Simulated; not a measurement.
# InSe: the structure under pressure, part 3 of 4

The task, for InSe: follow the structure under pressure.

DFT PBEsol, scalar-relativistic, plane waves, PAW. The steps go on from the part before.

### 4 Cell and atoms relaxed at 6 GPa

The COD entry's cell or inner coordinates are ideal or old and differ from later refinements, so a difference from it is no clean test against experiment.

It takes the final geometry of step 3.

input.yaml reads:

```yaml
crystal:
  lattice:
    - [1.9647476043, 1.1343475582, 7.9690021798]
    - [-1.9647476043, 1.1343475582, 7.9690021798]
    - [0.0, -2.2686951164, 7.9690021798]
  atoms:
    - { symbol: In, position: [-0.0013967543, -0.0013967543, -0.0013967543] }
    - { symbol: In, position: [0.1128266061, 0.1128266061, 0.1128266061] }
    - { symbol: Se, position: [0.6108903135, 0.6108903135, 0.6108903135] }
    - { symbol: Se, position: [0.8336798347, 0.8336798347, 0.8336798347] }
scf:
  occupations: { method: gaussian, width: 0.02 }
output:
  forces: true
  stress: true
  eigenvalues: true
hamiltonian:
  xc: pbesol
basis:
  ecutwfc: 450
kpoints:
  mp_grid: { grid: [9, 9, 9] }
relax:
  f_tol: 0.004
  max_steps: 60
  cell: { stress_tol: 0.02, p_target: 6 }
```

Started as:

```sh
$ dft run input.yaml --threads 4 --pin off --max-ram 10240MiB --backend cpu --events-out ev --progress --plain --runs-dir out
```

The log of the run:

```text
Warning: RAYON_NUM_THREADS=4 ignored (pool sized by the plan → 4); use --threads N
basis.fft_grid_basis auto: the FFT boxes are laid along the combinations [[1, 0, -1], [0, 1, -1], [0, 0, 1]] of the cell's own vectors, 3.929, 3.929 and 8.286 Å long. The dense box has 30×30×60 points. Along the cell's own vectors, as sized, it would have 60×60×60, 4.00 times as many. Of the 6 symmetry operations that the crystal satisfies within crystal.symmetry.tolerance (time reversal apart; of a slab, those that keep its plane) the dense box along the cell's own vectors carries 6, and the one as laid loses 4 of those. basis.fft_grid_basis: typed keeps the cell's own vectors: state it where this run's energies or levels are differenced outside the engine with another run's, or held beside a run that keeps those vectors.
Engine: dft, aarch64-unknown-linux-gnu
Pseudopotentials: kind: paw
Pseudopotential: In, paw, valence charge 13, recommended cutoff 420 eV (normal), In.paw
Pseudopotential: Se, paw, valence charge 16, recommended cutoff 420 eV (normal), Se.paw
Functional definition: PBEsol
  exchange = pbesol_x
  correlation = pbesol_c
Crystal: 4 atoms, lattice volume = 106.563 Å³
Basis set: ecut = 450 eV, 2289 PW (Γ), FFT grids on a1−a3, a2−a3, a3, exchange–correlation on 60×60×120 points (8 copies of the dense FFT grid, shifted against one another)
Bands: 35, of which v1, the nominal top of the filled ones, is band 29 counted from 1 (28 counted from 0)
Symmetry: 6 space group operations
Space group: R3m (ITA 160), of the structure as read, at distance tolerance 4.7e-5 Å
k-points: 85 of 729 (time reversal used)
Non-local potential: In, projectors of the file, l = 0: 2, l = 1: 2, l = 2: 2, l = 3: 2
Non-local potential: Se, projectors of the file, l = 0: 2, l = 1: 2, l = 2: 3, l = 3: 1
PAW form: soft (Blöchl's): semilocal exchange-correlation on the pseudo side does not see the compensation charge
PAW frozen core: In, regenerated for the run's functional, and the local potential with it (the file was generated under x = pbe(κ = 0.804, μ = 0.2195149727645171), c = pbe(β = 0.06672455060314922))
PAW frozen core: Se, regenerated for the run's functional, and the local potential with it (the file was generated under x = pbe(κ = 0.804, μ = 0.2195149727645171), c = pbe(β = 0.06672455060314922))
PAW one-centre angular grid: In, 590 points (default); XC on 64 Gauss nodes
PAW one-centre angular grid: Se, 590 points (default); XC on 64 Gauss nodes
Initial density: superposition of atomic densities (neutral atoms: chi_scale 0, normalization atom), corrected by the library's trained network
Initial wavefunctions: pseudopotential atomic-orbital guess
Functional: x = pbesol(κ = 0.804, μ = 0.12345679012345678), c = pbesol(β = 0.046)
SCF iter   1: F=—  HF=-21901.091153 eV  |F-HF|=—  |Δ(HF+E_count)|=         —  Δρ=4.50e-3  dr2=4.47e-2  ethr=1.77e-3  ⟨swp⟩=7.1  Hψ=13164  notcnv=0
preconditioner: auto → Resta (q_TF=auto, 2.465 Å⁻¹)  ε∞=3.5  [insulator: Δε(μ)=0.588 eV  Ē_g=14.048 eV  σ=0.020 eV  W_gap=1.00  n_scr=30 (ndim 8)  ℏωp=22.2 eV  f_vac=0.048  D(μ)=0.00/eV (n_scr^D=0)  ε∞_Penn≈3.5]
SCF iter   2: F=—  HF=-21901.080056 eV  |F-HF|=—  |Δ(HF+E_count)|=   1.11e-2  Δρ=1.61e-3  dr2=2.87e-3  ethr=7.71e-5  ⟨swp⟩=3.0  Hψ=4306  notcnv=0  defer=98
SCF iter   3: F=—  HF=-21901.079578 eV  |F-HF|=—  |Δ(HF+E_count)|=   4.77e-4  Δρ=6.68e-4  dr2=5.62e-4  ethr=4.95e-6  ⟨swp⟩=2.2  Hψ=4934  notcnv=0  defer=98
SCF iter   4: F=—  HF=-21901.079600 eV  |F-HF|=—  |Δ(HF+E_count)|=   2.21e-5  Δρ=2.09e-4  dr2=5.19e-5  ethr=9.69e-7  ⟨swp⟩=2.0  Hψ=3454  notcnv=0  defer=98
SCF iter   5: F=—  HF=-21901.079627 eV  |F-HF|=—  |Δ(HF+E_count)|=   2.70e-5  Δρ=4.46e-5  dr2=2.84e-6  ethr=8.95e-8  ⟨swp⟩=2.0  Hψ=5342  notcnv=0  defer=98
SCF iter   6: F=—  HF=-21901.079628 eV  |F-HF|=—  |Δ(HF+E_count)|=   6.47e-7  Δρ=2.07e-5  dr2=5.21e-7  ethr=4.90e-9  ⟨swp⟩=2.0  Hψ=5342  notcnv=0  defer=98
SCF iter   7: F=-21901.079629 eV  HF=-21901.079629 eV  |F-HF|=2.49e-8  |Δ(HF+E_count)|=   5.07e-7  Δρ=5.10e-6  dr2=3.18e-8  ethr=1.72e-10  ⟨swp⟩=9.8  Hψ=13083  notcnv=0
SCF 1 converged in 7 iterations: F = -21901.079629 eV  dr2 = 3.18e-8
relax step   1: F+E_penalty+E_count = -21901.07962859 eV  Δ(F+E_penalty+E_count) = +0.000e0 eV  max|allowed force component| = 1.144e-3 eV/Å  Δτ_max = 0.0000 Å  P = +2.991 GPa  Ω = 106.563 Å³  (7 SCF iters, dr2 threshold 1.00e-7 eV, accepted)
Crystal: 4 atoms, lattice volume = 93.969 Å³
Basis set: ecut = 450 eV, 2067 PW (Γ), FFT grids on a1−a3, a2−a3, a3, exchange–correlation on 60×60×120 points (8 copies of the dense FFT grid, shifted against one another)
Initial density: handed on by an earlier stage of this run
Initial wavefunctions: those handed on with the density
iter 1 solved again at ethr=1.15e-3 eV; its pass at ethr=3.10e-3 eV (dr2=6.65e-1 eV) is discarded
SCF iter   1: F=—  HF=-21900.671523 eV  |F-HF|=—  |Δ(HF+E_count)|=         —  Δρ=1.45e-2  dr2=6.64e-1  ethr=1.15e-3  ⟨swp⟩=1.1  Hψ=15229  notcnv=0
preconditioner: auto → Resta (q_TF=auto, 2.517 Å⁻¹)  ε∞=3.7  [insulator: Δε(μ)=0.355 eV  Ē_g=14.460 eV  σ=0.020 eV  W_gap=1.00  n_scr=30 (ndim 8)  ℏωp=23.6 eV  f_vac=0.013  D(μ)=0.00/eV (n_scr^D=0)  ε∞_Penn≈3.7]
SCF iter   2: F=—  HF=-21900.538910 eV  |F-HF|=—  |Δ(HF+E_count)|=   1.33e-1  Δρ=6.07e-3  dr2=2.34e-2  ethr=1.14e-3  ⟨swp⟩=3.0  Hψ=4137  notcnv=0  defer=1
SCF iter   3: F=—  HF=-21900.532618 eV  |F-HF|=—  |Δ(HF+E_count)|=   6.29e-3  Δρ=2.68e-3  dr2=4.40e-3  ethr=4.03e-5  ⟨swp⟩=2.4  Hψ=6304  notcnv=0  defer=51
SCF iter   4: F=—  HF=-21900.532659 eV  |F-HF|=—  |Δ(HF+E_count)|=   4.19e-5  Δρ=7.01e-4  dr2=4.26e-4  ethr=7.59e-6  ⟨swp⟩=2.0  Hψ=5848  notcnv=0  defer=51
SCF iter   5: F=—  HF=-21900.532758 eV  |F-HF|=—  |Δ(HF+E_count)|=   9.87e-5  Δρ=2.25e-4  dr2=4.98e-5  ethr=7.34e-7  ⟨swp⟩=2.0  Hψ=5473  notcnv=0  defer=51
SCF iter   6: F=—  HF=-21900.532770 eV  |F-HF|=—  |Δ(HF+E_count)|=   1.23e-5  Δρ=5.37e-5  dr2=3.82e-6  ethr=8.59e-8  ⟨swp⟩=2.0  Hψ=5379  notcnv=0  defer=51
SCF iter   7: F=-21900.532775 eV  HF=-21900.532774 eV  |F-HF|=1.49e-7  |Δ(HF+E_count)|=   4.04e-6  Δρ=1.64e-5  dr2=2.95e-7  ethr=6.90e-10  ⟨swp⟩=8.5  Hψ=13433  notcnv=0
SCF 2 converged in 7 iterations: F = -21900.532775 eV  dr2 = 2.95e-7
relax step   2: F+E_penalty+E_count = -21900.53277456 eV  Δ(F+E_penalty+E_count) = +5.469e-1 eV  max|allowed force component| = 5.729e-1 eV/Å  Δτ_max = 0.1779 Å  P = +10.121 GPa  Ω = 93.969 Å³  energy of the carried Pulay correction = +2.016e-3 eV  (7 SCF iters, dr2 threshold 4.00e-7 eV, rejected (line search))
Crystal: 4 atoms, lattice volume = 100.915 Å³
Basis set: ecut = 450 eV, 2199 PW (Γ), FFT grids on a1−a3, a2−a3, a3, exchange–correlation on 60×60×120 points (8 copies of the dense FFT grid, shifted against one another)
iter 1 solved again at ethr=5.12e-4 eV; its pass at ethr=3.10e-3 eV (dr2=2.97e-1 eV) is discarded
SCF iter   1: F=—  HF=-21900.944934 eV  |F-HF|=—  |Δ(HF+E_count)|=         —  Δρ=1.40e-2  dr2=2.93e-1  ethr=5.12e-4  ⟨swp⟩=1.2  Hψ=15637  notcnv=0
preconditioner: auto → Resta (q_TF=auto, 2.488 Å⁻¹)  ε∞=3.6  [insulator: Δε(μ)=1.020 eV  Ē_g=14.222 eV  σ=0.020 eV  W_gap=1.00  n_scr=30 (ndim 8)  ℏωp=22.8 eV  f_vac=0.030  D(μ)=0.00/eV (n_scr^D=0)  ε∞_Penn≈3.6]
SCF iter   2: F=—  HF=-21900.872444 eV  |F-HF|=—  |Δ(HF+E_count)|=   7.25e-2  Δρ=6.02e-3  dr2=2.59e-2  ethr=5.06e-4  ⟨swp⟩=2.8  Hψ=4055  notcnv=0
SCF iter   3: F=—  HF=-21900.867396 eV  |F-HF|=—  |Δ(HF+E_count)|=   5.05e-3  Δρ=1.74e-3  dr2=2.54e-3  ethr=4.47e-5  ⟨swp⟩=2.3  Hψ=5478  notcnv=0
SCF iter   4: F=—  HF=-21900.868259 eV  |F-HF|=—  |Δ(HF+E_count)|=   8.63e-4  Δρ=6.21e-4  dr2=3.99e-4  ethr=4.38e-6  ⟨swp⟩=2.0  Hψ=5951  notcnv=0
SCF iter   5: F=—  HF=-21900.868487 eV  |F-HF|=—  |Δ(HF+E_count)|=   2.28e-4  Δρ=1.65e-4  dr2=3.77e-5  ethr=6.88e-7  ⟨swp⟩=2.0  Hψ=5501  notcnv=0
SCF iter   6: F=—  HF=-21900.868508 eV  |F-HF|=—  |Δ(HF+E_count)|=   2.10e-5  Δρ=5.74e-5  dr2=5.95e-6  ethr=6.49e-8  ⟨swp⟩=2.0  Hψ=5440  notcnv=0
SCF iter   7: F=—  HF=-21900.868514 eV  |F-HF|=—  |Δ(HF+E_count)|=   5.77e-6  Δρ=2.08e-5  dr2=5.23e-7  ethr=1.03e-8  ⟨swp⟩=3.0  Hψ=5389  notcnv=0
SCF iter   8: F=—  HF=-21900.868516 eV  |F-HF|=—  |Δ(HF+E_count)|=   1.66e-6  Δρ=4.82e-6  dr2=3.27e-8  ethr=9.02e-10  ⟨swp⟩=2.0  Hψ=5270  notcnv=0
SCF iter   9: F=—  HF=-21900.868516 eV  |F-HF|=—  |Δ(HF+E_count)|=   3.30e-8  Δρ=2.24e-6  dr2=7.76e-9  ethr=5.63e-11  ⟨swp⟩=2.0  Hψ=5440  notcnv=0
SCF iter  10: F=—  HF=-21900.868516 eV  |F-HF|=—  |Δ(HF+E_count)|=   2.93e-9  Δρ=7.50e-7  dr2=6.51e-10  ethr=1.34e-11  ⟨swp⟩=2.0  Hψ=5440  notcnv=0
SCF iter  11: F=—  HF=-21900.868516 eV  |F-HF|=—  |Δ(HF+E_count)|=  4.47e-10  Δρ=2.23e-7  dr2=5.16e-11  ethr=1.12e-12  ⟨swp⟩=2.0  Hψ=5325  notcnv=0
SCF iter  12: F=—  HF=-21900.868516 eV  |F-HF|=—  |Δ(HF+E_count)|=  1.82e-11  Δρ=7.07e-8  dr2=7.61e-12  ethr=1.00e-12  ⟨swp⟩=6.0  Hψ=12603  notcnv=0
SCF iter  13: F=-21900.868516 eV  HF=-21900.868516 eV  |F-HF|=0.00e0  |Δ(HF+E_count)|=  7.28e-12  Δρ=1.50e-8  dr2=4.35e-13  ethr=1.00e-12  ⟨swp⟩=5.4  Hψ=11370  notcnv=0
the search or the solves at the SCF's close seem to have found levels that the self-consistency loop had missed (the run counts 3). By its estimate they hold under 1e-12 electrons; where the run keeps them, the occupations were computed again with them
SCF 3 converged in 13 iterations: F = -21900.868516 eV  dr2 = 4.35e-13
relax step   3: F+E_penalty+E_count = -21900.86851561 eV  Δ(F+E_penalty+E_count) = +2.111e-1 eV  max|allowed force component| = 1.033e0 eV/Å  Δτ_max = 0.0512 Å  P = +6.508 GPa  Ω = 100.915 Å³  energy of the carried Pulay correction = +8.733e-4 eV  (13 SCF iters, rejected (line search))
[... 16 lines left out ...]
relax step   4: F+E_penalty+E_count = -21901.01215095 eV  Δ(F+E_penalty+E_count) = +6.748e-2 eV  max|allowed force component| = 1.037e-1 eV/Å  Δτ_max = 0.0206 Å  P = +4.463 GPa  Ω = 103.631 Å³  energy of the carried Pulay correction = +4.473e-4 eV  (11 SCF iters, accepted)
[... 11 lines left out ...]
relax step   5: F+E_penalty+E_count = -21900.92518399 eV  Δ(F+E_penalty+E_count) = +8.697e-2 eV  max|allowed force component| = 3.541e-2 eV/Å  Δτ_max = 0.0330 Å  P = +6.000 GPa  Ω = 100.874 Å³  energy of the carried Pulay correction = +8.799e-4 eV  (6 SCF iters, dr2 threshold 4.00e-7 eV, accepted)
[... 9 lines left out ...]
relax step   6: F+E_penalty+E_count = -21900.92058605 eV  Δ(F+E_penalty+E_count) = +4.598e-3 eV  max|allowed force component| = 1.180e-3 eV/Å  Δτ_max = 0.0041 Å  P = +6.001 GPa  Ω = 100.748 Å³  energy of the carried Pulay correction = +8.998e-4 eV  (5 SCF iters, dr2 threshold 7.83e-8 eV, accepted)
[... 12 lines left out ...]
relax step   7: F+E_penalty+E_count = -21900.91978733 eV  Δ(F+E_penalty+E_count) = +7.987e-4 eV  max|allowed force component| = 1.020e-3 eV/Å  Δτ_max = 0.0000 Å  P = +5.995 GPa  Ω = 100.748 Å³  stress off target by 2.13e-2 GPa  SCF on the basis re-selected at this cell (its energy is not comparable with the rows above)  (7 SCF iters)
[... 9 lines left out ...]
relax step   8: F+E_penalty+E_count = -21900.91958496 eV  Δ(F+E_penalty+E_count) = +2.024e-4 eV  max|allowed force component| = 4.906e-4 eV/Å  Δτ_max = 0.0003 Å  P = +6.001 GPa  Ω = 100.742 Å³  energy of the carried Pulay correction = +1.022e-6 eV  (4 SCF iters, dr2 threshold 1.13e-9 eV, accepted)
iter 1 solved again at ethr=6.85e-8 eV; its pass at ethr=3.10e-3 eV (dr2=3.97e-5 eV) is discarded
SCF iter   1: F=—  HF=-21900.919582 eV  |F-HF|=—  |Δ(HF+E_count)|=         —  Δρ=8.72e-7  dr2=1.25e-9  ethr=6.85e-8  ⟨swp⟩=3.2  Hψ=20672  notcnv=0
eigensolver tolerance schedule: the retry pair's looser diagonalisation over-reported the residual by 31699.99 of it (diagonalisation noise at 2.34 of the residual, at the tolerance the schedule requests for it); recorded, not acted on — ethr = c·dr2/N_el stays at c = 1.0e-1
SCF iter   2: F=—  HF=-21900.919582 eV  |F-HF|=—  |Δ(HF+E_count)|=   5.26e-7  Δρ=4.37e-7  dr2=2.76e-10  ethr=2.16e-12  ⟨swp⟩=3.2  Hψ=7065  notcnv=0
SCF iter   3: F=—  HF=-21900.919582 eV  |F-HF|=—  |Δ(HF+E_count)|=  7.28e-12  Δρ=2.65e-7  dr2=8.24e-11  ethr=1.00e-12  ⟨swp⟩=1.0  Hψ=2975  notcnv=0
SCF iter   4: F=—  HF=-21900.919582 eV  |F-HF|=—  |Δ(HF+E_count)|=  4.37e-11  Δρ=8.53e-8  dr2=1.11e-11  ethr=1.00e-12  ⟨swp⟩=1.0  Hψ=2975  notcnv=0
SCF iter   5: F=-21900.919582 eV  HF=-21900.919582 eV  |F-HF|=0.00e0  |Δ(HF+E_count)|=  7.28e-12  Δρ=3.89e-8  dr2=2.67e-12  ethr=1.00e-12  ⟨swp⟩=5.3  Hψ=11680  notcnv=0
SCF 9 converged in 5 iterations: F = -21900.919582 eV  dr2 = 2.67e-12
relax step   9: F+E_penalty+E_count = -21900.91958238 eV  Δ(F+E_penalty+E_count) = +2.580e-6 eV  max|allowed force component| = 4.870e-4 eV/Å  Δτ_max = 0.0000 Å  P = +6.001 GPa  Ω = 100.742 Å³  stress off target by 2.33e-3 GPa  SCF on the basis re-selected at this cell (its energy is not comparable with the rows above)  (5 SCF iters)
basis re-selected at this cell: Δ(F+E_penalty+E_count) = +2.580e-6 eV, ΔP = -0.000 GPa vs the last step (what re-selecting the basis moved, of the pressure what is left beyond the Pulay correction that the steps carried, after the strain that the cell walked since its last selection, with what the two solves' SCF thresholds leave and, on support functions, any second-order correction that the steps lacked; it is no measure of the basis error at this ecutwfc). This SCF's stress stands 2.33e-3 GPa from its target on what of the cell is left free (relax.cell.stress_tol is 2.00e-2 GPa) and its largest allowed force component is 4.87e-4 eV/Å (relax.f_tol is 4.00e-3 eV/Å): within both
SCF converged after 5 iterations
Free energy (F): -21900.919582 eV
Harris-Foulkes:  -21900.919582 eV  (|F-HF|=0.00e0)
Internal energy: -21900.919582 eV  (E = F + TS)
E sigma→0 (E₀):  -21900.919582 eV
Fermi energy:    9.610482 eV
--- Per-component energies (eV) ---
  E_band       = -813.705853
  E_kinetic    = 728.664231
  E_local      = -7393.481654  (includes V_loc(G=0)·N_el)
  E_nonlocal   = -448.613542
  E_hartree    = 3434.273533
  E_xc         = -635.890491
  E_vxc        = -398.941608  (∫ρ·V_xc dr)
  E_paw        = -11903.723337  (= ΣΔE_a)
  E_vpaw       = -169.879413  (= ΣTr[D̂ρ^β])
  E_aug_tail   = -0.000940  (compensation charges beyond the density's cutoff)
  E_ewald      = -5684.636088
  E_core_change = 2.488706  (= ΣΔE_core)
  E_smearing   = -0.000000  (= −TS)
  E_closure    = -0.000000  (closes the sum)
  Σ components = -21900.919582   (vs F -21900.919582, Δ=0.00e0)
--- Forces (eV/Å), atoms counted from 1 ---
  atom   1  In    -0.00000000     0.00000000    -0.00000345
  atom   2  In     0.00000000     0.00000000    -0.00039817
  atom   3  Se     0.00000000     0.00000000    -0.00008533
  atom   4  Se    -0.00000000    -0.00000000     0.00048695
  max |Σ_I F_I| component: 1.11e-8 eV/Å
--- Stress (GPa, compression-positive) ---
        6.002327       0.000000      -0.000000
        0.000000       6.002327       0.000000
       -0.000000       0.000000       5.997802
  P = ⅓ Tr σ = 6.0008 GPa (60.008 kbar)
--- Band table (eV; the first three rows and the last of 85) ---
  k-point 0: bands = ["-38.4725", "-38.4725", "-38.4672", "-38.4672", "-38.4601", "-38.4601", "-38.4578", "-38.4578", "-38.4545", "-38.4541", "-5.8040", "-5.5535", "-5.5535", "-5.4339", "-5.4339", "-5.4288", "-5.4288", "-5.2201", "-5.2050", "-5.2050", "-5.1332", "-4.1558", "2.0325", "5.7912", "7.1102", "7.7374", "7.7374", "8.1651", "8.1651", "11.5753", "11.8020", "13.7828", "13.7828", "13.8719", "14.8354"]
  k-point 1: bands = ["-38.4725", "-38.4725", "-38.4672", "-38.4671", "-38.4601", "-38.4601", "-38.4578", "-38.4578", "-38.4544", "-38.4541", "-5.8060", "-5.6651", "-5.5519", "-5.5097", "-5.4353", "-5.4221", "-5.4186", "-5.2550", "-5.2065", "-5.1406", "-4.9071", "-4.0154", "2.1685", "5.3898", "6.7871", "7.5004", "7.5333", "7.9530", "8.0386", "11.8135", "12.2711", "13.0914", "13.8766", "13.9154", "14.5592"]
  k-point 2: bands = ["-38.4725", "-38.4723", "-38.4672", "-38.4670", "-38.4602", "-38.4601", "-38.4579", "-38.4577", "-38.4543", "-38.4540", "-5.8620", "-5.7479", "-5.6487", "-5.5512", "-5.4490", "-5.3925", "-5.3894", "-5.2751", "-5.2100", "-5.0785", "-4.4485", "-3.6674", "2.5157", "4.5081", "5.5743", "7.1160", "7.2456", "7.7009", "8.0582", "11.4099", "11.6531", "13.2123", "13.6610", "14.0647", "15.4774"]
  k-point 84: bands = ["-38.4725", "-38.4725", "-38.4672", "-38.4671", "-38.4601", "-38.4601", "-38.4578", "-38.4578", "-38.4544", "-38.4541", "-5.8035", "-5.6168", "-5.5767", "-5.5529", "-5.4349", "-5.4221", "-5.4182", "-5.2870", "-5.2059", "-5.1431", "-4.7034", "-4.2215", "2.8315", "4.1875", "6.9430", "7.2463", "7.4590", "8.1374", "9.2409", "10.7381", "12.1850", "13.1053", "13.6688", "14.4581", "15.4071"]
--- Relaxed structure (7 steps of the walk, 5 accepted, 2 SCFs on fresh bases) ---
  F+E_penalty+E_count = -21900.91958238 eV   max|allowed force component| = 4.870e-4 eV/Å   (the final SCF, on the basis selected at the relaxed cell)
  cell:  # Å, volume = 100.7421 Å³
    - [1.9295503368788733, 1.11402640641195, 7.811027017611784]
    - [-1.9295503368788733, 1.11402640641195, 7.811027017611784]
    - [-2.1571894366406967e-34, -2.2280528128238988, 7.811027017611784]
  atoms:
    - { symbol: In, position: [-0.0017023608615626717, -0.0017023608615626717, -0.0017023608615626715] }
    - { symbol: In, position: [0.11321526723794342, 0.11321526723794342, 0.11321526723794342] }
    - { symbol: Se, position: [0.6085071236810583, 0.6085071236810583, 0.6085071236810584] }
    - { symbol: Se, position: [0.8359799699425611, 0.8359799699425611, 0.8359799699425612] }
```

It took 85 s on 4 threads of Arm Neoverse V1, shared host; peak memory 0.64 GiB.

Relaxation path:

| step | E - E(step 1) (eV/cell) | largest force component (eV/Å) | pressure (GPa) | volume (Å³) |
| --- | --- | --- | --- | --- |
| 1 | 0.0000 | 0.0011 | 2.99 | 106.56 |
| 2 | 0.5469 | 0.5729 | 10.12 | 93.97 |
| 3 | 0.2111 | 1.0334 | 6.51 | 100.91 |
| 4 | 0.0675 | 0.1037 | 4.46 | 103.63 |
| 5 | 0.1544 | 0.0354 | 6.00 | 100.87 |
| 6 | 0.1590 | 0.0012 | 6.00 | 100.75 |
| 7 | 0.1598 | 0.0010 | 6.00 | 100.75 |
| 8 | 0.1600 | 0.0005 | 6.00 | 100.74 |
| 9 | 0.1600 | 0.0005 | 6.00 | 100.74 |

Step 1 is the start. Steps 7, 9 each repeat the geometry before them on a plane-wave basis chosen anew, so the energy can jump there without any move. Steps 2, 3 were tried and not accepted.

Lengths and angles in the start's conventional setting:

«Before» is this run's own start.

|  | before | after | change |
| --- | --- | --- | --- |
| a (Å) | 3.929 | 3.859 | -1.8 % |
| b (Å) | 3.929 | 3.859 | -1.8 % |
| c (Å) | 23.907 | 23.433 | -2.0 % |
| volume (Å³/atom) | 26.64 | 25.19 | -5.5 % |
| shortest distance (Å) | 2.612 | 2.587 | -1.0 % |
| space group (0.01 Å) | R3m | R3m | same |

Forces and stress were held to the start's 6 operations: a distortion of lower symmetry was not tested.

(Continued in part 4 of 4.)
